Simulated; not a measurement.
# Ta2O5: field gradients as cell or settings change

Aim: follow the field gradients at the nuclei of Ta2O5 through further changes. The cell is an entry of the Crystallography Open Database (COD). Planned: ions relaxed at fixed cell; functional r2SCAN at the relaxed positions; z stretched by -3 %, ions relaxed; z stretched by -2 %, ions relaxed.

Computed with an electronic-structure code (DFT, PBE, plane-wave PAW, default files, scalar-relativistic, frozen cores, as far as a step names no other, unless a step's input says otherwise).

### 1 The structure to begin with

Symmetry: Pccm, No. 49, orthorhombic system. The conventional cell has a = 3.677 Å, b = 6.217 Å, c = 7.794 Å, α = 90.00°, β = 90.00°, γ = 90.00°. Around Ta (site symmetry 2/m) lie 6 O at 1.95 to 2.16 Å. Ta (site symmetry 2/m) is surrounded by 6 O at 1.84 to 1.98 Å. Around O (site symmetry m) lie 3 Ta at 1.98 to 2.16 Å. Around O (site symmetry 222) lie 2 Ta at 1.95 Å. Around O (site symmetry 2/m) lie 2 Ta at 1.84 Å.

Structure file:

```cif
data_structure
_symmetry_space_group_name_H-M 'Pccm'
_symmetry_Int_Tables_number 49
_cell_length_a 3.6770
_cell_length_b 6.2170
_cell_length_c 7.7940
_cell_angle_alpha 90.000
_cell_angle_beta 90.000
_cell_angle_gamma 90.000
_cell_volume 178.17
loop_
_atom_site_label
_atom_site_type_symbol
_atom_site_symmetry_multiplicity
_atom_site_Wyckoff_symbol
_atom_site_fract_x
_atom_site_fract_y
_atom_site_fract_z
_atom_site_occupancy
Ta1 Ta 2 b 0.50000 0.50000 0.50000 1
Ta2 Ta 2 a 0.00000 0.00000 0.50000 1
O1 O 4 q 0.99800 0.68100 0.50000 1
O2 O 2 h 0.50000 0.50000 0.75000 1
O3 O 2 d 0.50000 0.00000 0.50000 1
O4 O 2 e 0.00000 0.00000 0.75000 1
```

The earlier run gave: gap on the mesh 0.30 eV, largest force 0.855 eV/Å, pressure 8.6 GPa.

The printed gradients, by site:

| site | atoms | first shell | V_zz (10²¹ V/m²) | η | C_Q (MHz) |
| --- | --- | --- | --- | --- | --- |
| Ta1 | 1, 2 | 6 O at 1.95–2.16 Å | 63.0 | 0.86 | 4826 (¹⁸¹Ta) |
| Ta3 | 3, 4 | 6 O at 1.84–1.98 Å | -44.3 | 0.81 | -3397 (¹⁸¹Ta) |
| O5 | 5, 6, 7, 8 | 3 Ta at 1.98–2.16 Å | 6.47 | 0.55 | -4.00 (¹⁷O) |
| O9 | 9, 10 | 2 Ta at 1.95 Å, angle 180° | -2.65 | 0.72 | 1.64 (¹⁷O) |
| O11 | 11, 12 | 2 Ta at 1.84 Å, angle 180°; also 2 Ta at 3.11 Å | 7.03 | 0.03 | -4.35 (¹⁷O) |
| O13 | 13, 14 | 2 Ta at 1.95 Å, angle 180° | -2.36 | 0.11 | 1.46 (¹⁷O) |

Conventions: |V_zz| ≥ |V_yy| ≥ |V_xx|, η = (V_xx − V_yy)/V_zz, C_Q = eQV_zz/h. Nuclear quadrupole moments: year-2017 set (Pyykkö).

### 2 Ions relaxed at fixed cell

Input file input.yaml:

```yaml
crystal:
  lattice:
    - [3.677, 0.0, 0.0]
    - [0.0, 6.217, 0.0]
    - [0.0, 0.0, 7.794]
  atoms:
    - { symbol: Ta, position: [0.5, 0.5, 0.5] }
    - { symbol: Ta, position: [0.5, 0.5, 0.0] }
    - { symbol: Ta, position: [0.0, 0.0, 0.5] }
    - { symbol: Ta, position: [0.0, 0.0, 0.0] }
    - { symbol: O, position: [0.998, 0.681, 0.5] }
    - { symbol: O, position: [0.002, 0.319, 0.5] }
    - { symbol: O, position: [0.002, 0.681, 0.0] }
    - { symbol: O, position: [0.998, 0.319, 0.0] }
    - { symbol: O, position: [0.5, 0.5, 0.75] }
    - { symbol: O, position: [0.5, 0.5, 0.25] }
    - { symbol: O, position: [0.5, 0.0, 0.5] }
    - { symbol: O, position: [0.5, 0.0, 0.0] }
    - { symbol: O, position: [0.0, 0.0, 0.75] }
    - { symbol: O, position: [0.0, 0.0, 0.25] }
kpoints:
  mp_grid: { grid: [7, 4, 3] }
scf:
  occupations: { method: fermi_dirac, width: 0.02 }
hamiltonian:
  xc: pbe
  pseudopotentials: { kind: paw, frozen_core: stored }
output:
  forces: true
  stress: true
  populations: true
  efg: { quadrupole_moments_barn: { Ta: 3.17, O: -0.02558 } }
relax:
  f_tol: 0.02
  max_steps: 60
```

Run with:

```
$ dft run input.yaml --threads 4 --pin off --max-ram 8192MiB --backend cpu --events-out ev --progress --plain --runs-dir out
```

Output:

```text
Warning: output.stress: scf.convergence.dr2_threshold = 1e-7 eV (the SCF's general default) is looser than the 1.4e-9 eV advised for a printed stress (1e-10 eV for each atom of the cell: 14). What an SCF threshold leaves in a stress goes as its square root, and in the free energy as the threshold itself, and one threshold admits the most on a small cell: of the crystals measured, under no hybrid functional and no lock of the moments, on runs that ended without the residual-converged pass, on stresses that held no estimate of that error, the worst erred by over 100 MPa in a component at 1e-7 eV an atom and by under 5 at 1e-10. Every solve of this run answers to scf.convergence.dr2_threshold, and the tensor of one is reported: a single SCF on the reported geometry and on this run's grids (its basis.xc_grid and basis.ecutrho_ratio typed), with scf.convergence.dr2_threshold at 1.4e-9 eV or tighter, prints it and tightens no other solve. Else set scf.convergence.dr2_threshold to 1.4e-9 eV or tighter. The threshold is an SCF's pass mark: one that does not reach it within its budget of iterations ends unconverged, or closes short of it on a stop that the run arms, and scf.convergence.dr2_threshold's page says what that costs each kind of run
Warning: RAYON_NUM_THREADS=4 ignored (pool sized by the plan → 4); use --threads N
Ta: output.efg is read without spin–orbit coupling, which moves field gradients at and beside such atoms by some per cent and up to a factor of two; PAW files take it under magnetization.noncollinear and magnetization.spin_orbit
Engine: dft, x86_64-unknown-linux-gnu
Pseudopotentials: kind: paw
Pseudopotential: Ta, paw, valence charge 13, recommended cutoff 420 eV (normal), Ta.paw
Pseudopotential: O, paw, valence charge 6, recommended cutoff 420 eV (normal), O.paw
Functional definition: PBE
  parameter kappa = 0.804
  parameter beta = 0.06672455060314922
  exchange = pbe_x(kappa = kappa, mu = beta*pi^2/3)
  correlation = pbe_c(beta = beta)
Crystal: 14 atoms, lattice volume = 178.170 Å³
Basis set: ecut = 420 eV, 3487 PW (Γ), exchange–correlation on 50×90×108 points (8 copies of the dense FFT grid, shifted against one another)
Bands: 70, of which v1, the nominal top of the filled ones, is band 56 counted from 1 (55 counted from 0)
Symmetry: 8 space group operations
Space group: Pccm (ITA 49), of the structure as read, at distance tolerance 5.6e-5 Å
k-points: 24 of 84
Non-local potential: Ta, projectors of the file, l = 0: 3, l = 1: 2, l = 2: 2, l = 3: 1
Non-local potential: O, projectors of the file, l = 0: 2, l = 1: 2, l = 2: 1
PAW form: soft (Blöchl's): semilocal exchange-correlation on the pseudo side does not see the compensation charge
PAW one-centre angular grid: Ta, 590 points (default); XC on 64 Gauss nodes
PAW one-centre angular grid: O, 110 points (default); XC on 64 Gauss nodes
Initial density: superposition of atomic densities (neutral atoms: chi_scale 0, normalization atom), corrected by the library's trained network
Initial wavefunctions: pseudopotential atomic-orbital guess
Functional: x = pbe(κ = 0.804, μ = 0.2195149727645171), c = pbe(β = 0.06672455060314922)
SCF iter   1: F=—  HF=-45413.496449 eV  |F-HF|=—  |Δ(HF+E_count)|=         —  Δρ=8.12e-3  dr2=1.43e-1  ethr=1.77e-3  ⟨swp⟩=6.0  Hψ=6357  notcnv=0  defer=43
preconditioner: auto → Resta (q_TF=auto, 2.525 Å⁻¹)  ε∞=6.2  [insulator: Δε(μ)=0.627 eV  Ē_g=10.883 eV  σ=0.020 eV  W_gap=1.00  n_scr=44 (ndim 8)  ℏωp=24.9 eV  f_vac=0.093  D(μ)=0.00/eV (n_scr^D=0)  ε∞_Penn≈6.2]
SCF iter   2: F=—  HF=-45413.470719 eV  |F-HF|=—  |Δ(HF+E_count)|=   2.57e-2  Δρ=4.04e-3  dr2=2.58e-2  ethr=1.27e-4  ⟨swp⟩=3.0  Hψ=2651  notcnv=0  defer=190
SCF iter   3: F=—  HF=-45413.467630 eV  |F-HF|=—  |Δ(HF+E_count)|=   3.09e-3  Δρ=1.99e-3  dr2=9.03e-3  ethr=2.30e-5  ⟨swp⟩=2.0  Hψ=2329  notcnv=0  defer=192
SCF iter   4: F=—  HF=-45413.466889 eV  |F-HF|=—  |Δ(HF+E_count)|=   7.40e-4  Δρ=4.66e-4  dr2=4.63e-4  ethr=8.06e-6  ⟨swp⟩=2.0  Hψ=2315  notcnv=0  defer=192
SCF iter   5: F=—  HF=-45413.467017 eV  |F-HF|=—  |Δ(HF+E_count)|=   1.28e-4  Δρ=4.19e-4  dr2=2.64e-4  ethr=4.13e-7  ⟨swp⟩=2.0  Hψ=2738  notcnv=0  defer=192
SCF iter   6: F=—  HF=-45413.466985 eV  |F-HF|=—  |Δ(HF+E_count)|=   3.17e-5  Δρ=9.42e-5  dr2=1.43e-5  ethr=2.36e-7  ⟨swp⟩=2.0  Hψ=2414  notcnv=0  defer=192
SCF iter   7: F=-45413.466994 eV  HF=-45413.466998 eV  |F-HF|=4.60e-6  |Δ(HF+E_count)|=   1.31e-5  Δρ=6.80e-5  dr2=6.95e-6  ethr=8.93e-9  ⟨swp⟩=4.5  Hψ=5434  notcnv=0
SCF 1 converged in 7 iterations: F = -45413.466994 eV  dr2 = 6.95e-6
relax step   1: F+E_penalty+E_count = -45413.46699378 eV  Δ(F+E_penalty+E_count) = +0.000e0 eV  max|allowed force component| = 8.550e-1 eV/Å  Δτ_max = 0.0000 Å  (7 SCF iters, dr2 threshold 1.00e-5 eV, accepted)
[... 10 lines left out ...]
relax step   2: F+E_penalty+E_count = -45413.49686077 eV  Δ(F+E_penalty+E_count) = -2.987e-2 eV  max|allowed force component| = 2.336e-1 eV/Å  Δτ_max = 0.0240 Å  (5 SCF iters, dr2 threshold 4.57e-5 eV, accepted)
[... 6 lines left out ...]
relax step   3: F+E_penalty+E_count = -45413.49932529 eV  Δ(F+E_penalty+E_count) = -2.465e-3 eV  max|allowed force component| = 1.943e-2 eV/Å  Δτ_max = 0.0052 Å  (4 SCF iters, dr2 threshold 3.41e-6 eV, accepted)
[... 7 lines left out ...]
relax step   4: F+E_penalty+E_count = -45413.49932556 eV  Δ(F+E_penalty+E_count) = -2.656e-7 eV  max|allowed force component| = 1.938e-2 eV/Å  Δτ_max = 0.0000 Å  (4 SCF iters, accepted)
NSCF: frozen V_eff on 24 k-points
the band table was solved once a step of the walk had ended and its energy, with any forces and stress, was formed, with the checks that follow a solve (7799 applications of the Hamiltonian). They found nothing against the state; the energy, forces and stress were not computed again (output.eigenvalues in the input reference)
SCF converged after 4 iterations
Free energy (F): -45413.499326 eV
Harris-Foulkes:  -45413.499326 eV  (|F-HF|=2.08e-8)
Internal energy: -45413.499324 eV  (E = F + TS)
E sigma→0 (E₀):  -45413.499325 eV
Entropy (-TS):   -0.000002 eV (-0.000 meV/atom)
Fermi energy:    9.379280 eV
--- Per-component energies (eV) ---
  E_band       = -948.499949
  E_kinetic    = 3207.103158
  E_local      = -7474.438209  (includes V_loc(G=0)·N_el)
  E_nonlocal   = 536.951183
  E_hartree    = 2671.603345
  E_xc         = -1606.418065
  E_vxc        = -1750.220665  (∫ρ·V_xc dr)
  E_paw        = -35169.388753  (= ΣΔE_a)
  E_vpaw       = -811.129234  (= ΣTr[D̂ρ^β])
  E_aug_tail   = 0.025285  (compensation charges beyond the density's cutoff)
  E_ewald      = -7578.937268
  E_smearing   = -0.000002  (= −TS)
  E_closure    = -0.000000  (closes the sum)
  Σ components = -45413.499326   (vs F -45413.499326, Δ=0.00e0)
--- Forces (eV/Å), atoms counted from 1 ---
  atom   1  Ta    -0.00000000    -0.00000000     0.00000000
  atom   2  Ta     0.00000000    -0.00000000     0.00000000
  atom   3  Ta     0.00000000    -0.00000000     0.00000000
  atom   4  Ta     0.00000000     0.00000000     0.00000000
  atom   5  O      0.01938291    -0.00013120     0.00000000
  atom   6  O     -0.01938291     0.00013120     0.00000000
  atom   7  O     -0.01938291    -0.00013120     0.00000000
  atom   8  O      0.01938291     0.00013120     0.00000000
  atom   9  O     -0.00000000     0.00000000     0.00000000
  atom  10  O      0.00000000    -0.00000000     0.00000000
  atom  11  O      0.00000000    -0.00000000     0.00000000
  atom  12  O     -0.00000000    -0.00000000     0.00000000
  atom  13  O     -0.00000000    -0.00000000     0.00000000
  atom  14  O      0.00000000     0.00000000    -0.00000000
  max |Σ_I F_I| component: 6.94e-29 eV/Å
--- Stress (GPa, compression-positive) ---
        9.475394       0.000000       0.000000
        0.000000      16.323984      -0.000000
        0.000000      -0.000000      -0.942375
  P = ⅓ Tr σ = 8.2857 GPa (82.857 kbar)
--- PAW observables at the nuclei: V_zz in 10²¹ V/m², potentials from the cell's mean, atoms counted from 1 ---
  atom   1  Ta V_zz =   +63.911052   η = 0.7990   by run symmetry: allowed   C_q = +4898.7987 MHz
            electrostatic potential = -14485.194259 V   contact ρ = none
  atom   2  Ta V_zz =   +63.911052   η = 0.7990   by run symmetry: allowed   C_q = +4898.7987 MHz
            electrostatic potential = -14485.194259 V   contact ρ = none
  atom   3  Ta V_zz =   -46.453353   η = 0.8990   by run symmetry: allowed   C_q = -3560.6615 MHz
            electrostatic potential = -14488.861043 V   contact ρ = none
  atom   4  Ta V_zz =   -46.453353   η = 0.8990   by run symmetry: allowed   C_q = -3560.6615 MHz
            electrostatic potential = -14488.861043 V   contact ρ = none
  atom   5  O  V_zz =    +6.445230   η = 0.5428   by run symmetry: allowed   C_q = -3.9865 MHz
            electrostatic potential = -625.962161 V   contact ρ = none
  atom   6  O  V_zz =    +6.445230   η = 0.5428   by run symmetry: allowed   C_q = -3.9865 MHz
            electrostatic potential = -625.962161 V   contact ρ = none
  atom   7  O  V_zz =    +6.445230   η = 0.5428   by run symmetry: allowed   C_q = -3.9865 MHz
            electrostatic potential = -625.962161 V   contact ρ = none
  atom   8  O  V_zz =    +6.445230   η = 0.5428   by run symmetry: allowed   C_q = -3.9865 MHz
            electrostatic potential = -625.962161 V   contact ρ = none
  atom   9  O  V_zz =    -2.758370   η = 0.7077   by run symmetry: allowed   C_q = +1.7061 MHz
            electrostatic potential = -625.757323 V   contact ρ = none
  atom  10  O  V_zz =    -2.758370   η = 0.7077   by run symmetry: allowed   C_q = +1.7061 MHz
            electrostatic potential = -625.757323 V   contact ρ = none
  atom  11  O  V_zz =    +7.094154   η = 0.0247   by run symmetry: allowed   C_q = -4.3879 MHz
            electrostatic potential = -626.861021 V   contact ρ = none
  atom  12  O  V_zz =    +7.094154   η = 0.0247   by run symmetry: allowed   C_q = -4.3879 MHz
            electrostatic potential = -626.861021 V   contact ρ = none
  atom  13  O  V_zz =    -2.446257   η = 0.1764   by run symmetry: allowed   C_q = +1.5131 MHz
            electrostatic potential = -627.748596 V   contact ρ = none
  atom  14  O  V_zz =    -2.446257   η = 0.1764   by run symmetry: allowed   C_q = +1.5131 MHz
            electrostatic potential = -627.748596 V   contact ρ = none
--- Band table (eV; the first three rows and the last of 24) ---
  k-point 0: bands = ["-60.8562", "-60.8557", "-58.2961", "-58.2956", "-27.4493", "-27.4449", "-27.2481", "-27.1454", "-27.0492", "-27.0449", "-25.1958", "-25.1912", "-25.0813", "-25.0762", "-24.8840", "-24.7698", "-10.2199", "-10.0618", "-9.6508", "-9.5730", "-9.4208", "-8.1833", "-8.0060", "-7.9810", "-7.7781", "-6.3958", "1.7921", "1.9496", "1.9831", "3.0274", "3.0625", "3.6371", "3.6432", "5.1629", "5.1879", "5.3496", "5.3534", "5.4708", "5.6935", "5.7666", "5.8023", "5.9761", "6.3544", "6.4081", "6.6312", "6.7503", "6.8694", "7.0002", "7.2725", "7.4615", "7.6975", "7.9790", "8.3705", "8.3712", "8.4246", "8.5652", "9.6809", "9.9230", "10.0814", "10.4597", "11.4434", "11.4996", "11.6207", "12.8479", "12.9835", "13.0255", "14.3708", "14.6248", "15.1218", "15.1552"]
[... 3 lines left out ...]
--- Relaxed structure (4 steps of the walk, 4 accepted, 0 SCFs on fresh bases) ---
  F+E_penalty+E_count = -45413.49932556 eV   max|allowed force component| = 1.938e-2 eV/Å
  atoms:
    - { symbol: Ta, position: [0.49999999999999994, 0.5, 0.49999999999999994] }
    - { symbol: Ta, position: [0.49999999999999994, 0.5, 0.0] }
    - { symbol: Ta, position: [-4.212293299994234e-21, 3.986128991881247e-20, 0.49999999999999994] }
    - { symbol: Ta, position: [-4.212293299994766e-21, 3.98612899188128e-20, 0.0] }
    - { symbol: O, position: [0.9985784912104012, 0.6779745144821484, 0.49999999999999994] }
    - { symbol: O, position: [0.0014215087895987726, 0.32202548551785165, 0.49999999999999994] }
    - { symbol: O, position: [0.0014215087895987726, 0.6779745144821484, 0.0] }
    - { symbol: O, position: [0.9985784912104012, 0.32202548551785165, 0.0] }
    - { symbol: O, position: [0.49999999999999994, 0.5, 0.7499999999999999] }
    - { symbol: O, position: [0.49999999999999994, 0.5, 0.24999999999999997] }
    - { symbol: O, position: [0.49999999999999994, 3.986128991881247e-20, 0.49999999999999994] }
    - { symbol: O, position: [0.49999999999999994, 3.98612899188128e-20, 0.0] }
    - { symbol: O, position: [-4.21229329999448e-21, 3.986128991881269e-20, 0.7499999999999999] }
    - { symbol: O, position: [-4.2122932999945334e-21, 3.986128991881266e-20, 0.24999999999999997] }
--- Löwdin populations: 14 sites ---
  site symbol       q [e]
     0     Ta     11.1141
     1     Ta     11.1141
     2     Ta     11.3157
     3     Ta     11.3157
     4      O      6.6776
     5      O      6.6776
     6      O      6.6776
     7      O      6.6776
     8      O      6.6151
     9      O      6.6151
    10      O      6.6331
    11      O      6.6331
    12      O      6.7088
    13      O      6.7088
  spilling = 0.004605 (of n_electrons = 112.000000)
```

It took 4.9 s on 4 threads of AMD EPYC 9R45 (Zen 5), shared host; peak memory 0.78 GiB.

Step by step:

| step | energy change (eV) | largest force component (eV/Å) |
| --- | --- | --- |
| 1 | 0.0000 | 0.855 |
| 2 | -0.0299 | 0.234 |
| 3 | -0.0323 | 0.019 |
| 4 | -0.0323 | 0.019 |

Atom 5 and its like (O) moved farthest, 0.019 Å; the mean move was 0.005 Å.

The run ends with gap on the mesh 0.41 eV, largest force 0.019 eV/Å, pressure 8.3 GPa.

Against step 1 (V_zz in 10²¹ V/m²):

| site | atoms | V_zz, step 1 | V_zz, step 2 | η, step 1 | η, step 2 |
| --- | --- | --- | --- | --- | --- |
| Ta1 | 1, 2 | 63.0 | 63.9 | 0.86 | 0.80 |
| Ta3 | 3, 4 | -44.3 | -46.5 | 0.81 | 0.90 |
| O5 | 5, 6, 7, … | 6.47 | 6.45 | 0.55 | 0.54 |
| O9 | 9, 10 | -2.65 | -2.76 | 0.72 | 0.71 |
| O11 | 11, 12 | 7.03 | 7.09 | 0.03 | 0.02 |
| O13 | 13, 14 | -2.36 | -2.45 | 0.11 | 0.18 |

Like atoms gathered into sites:

```tsv
site	atoms	first shell	V_zz (10²¹ V/m²)	η	C_Q (MHz)
Ta1	1, 2	6 O at 1.95–2.15 Å	63.9	0.80	4899 (¹⁸¹Ta)
Ta3	3, 4	6 O at 1.84–2.00 Å	-46.5	0.90	-3561 (¹⁸¹Ta)
O5	5, 6, 7, 8	3 Ta at 2.00–2.15 Å	6.45	0.54	-3.99 (¹⁷O)
O9	9, 10	2 Ta at 1.95 Å, angle 180°	-2.76	0.71	1.71 (¹⁷O)
O11	11, 12	2 Ta at 1.84 Å, angle 180°; also 2 Ta at 3.11 Å	7.09	0.02	-4.39 (¹⁷O)
O13	13, 14	2 Ta at 1.95 Å, angle 180°	-2.45	0.18	1.51 (¹⁷O)
```

Direction of the V_zz axis (Cartesian unit vector):

| site | atom | x | y | z |
| --- | --- | --- | --- | --- |
| Ta1 | 1 | -0.02 | 1.00 | 0.00 |
| Ta3 | 3 | 1.00 | 0.00 | 0.00 |
| O5 | 5 | 1.00 | 0.00 | 0.00 |
| O9 | 9 | 1.00 | 0.00 | 0.00 |
| O11 | 11 | 0.00 | 1.00 | 0.00 |
| O13 | 13 | 1.00 | 0.00 | 0.00 |

The sizes of the gradients above 0.15 moved by 2.6 % in the median, 5 % at the site that moves most (small gradients counted from 0.15; Ta3, -44.3 to -46.5). With rigid cores the core electrons don't respond to the crystal's field.

(Part 1 of 4 ends here.)
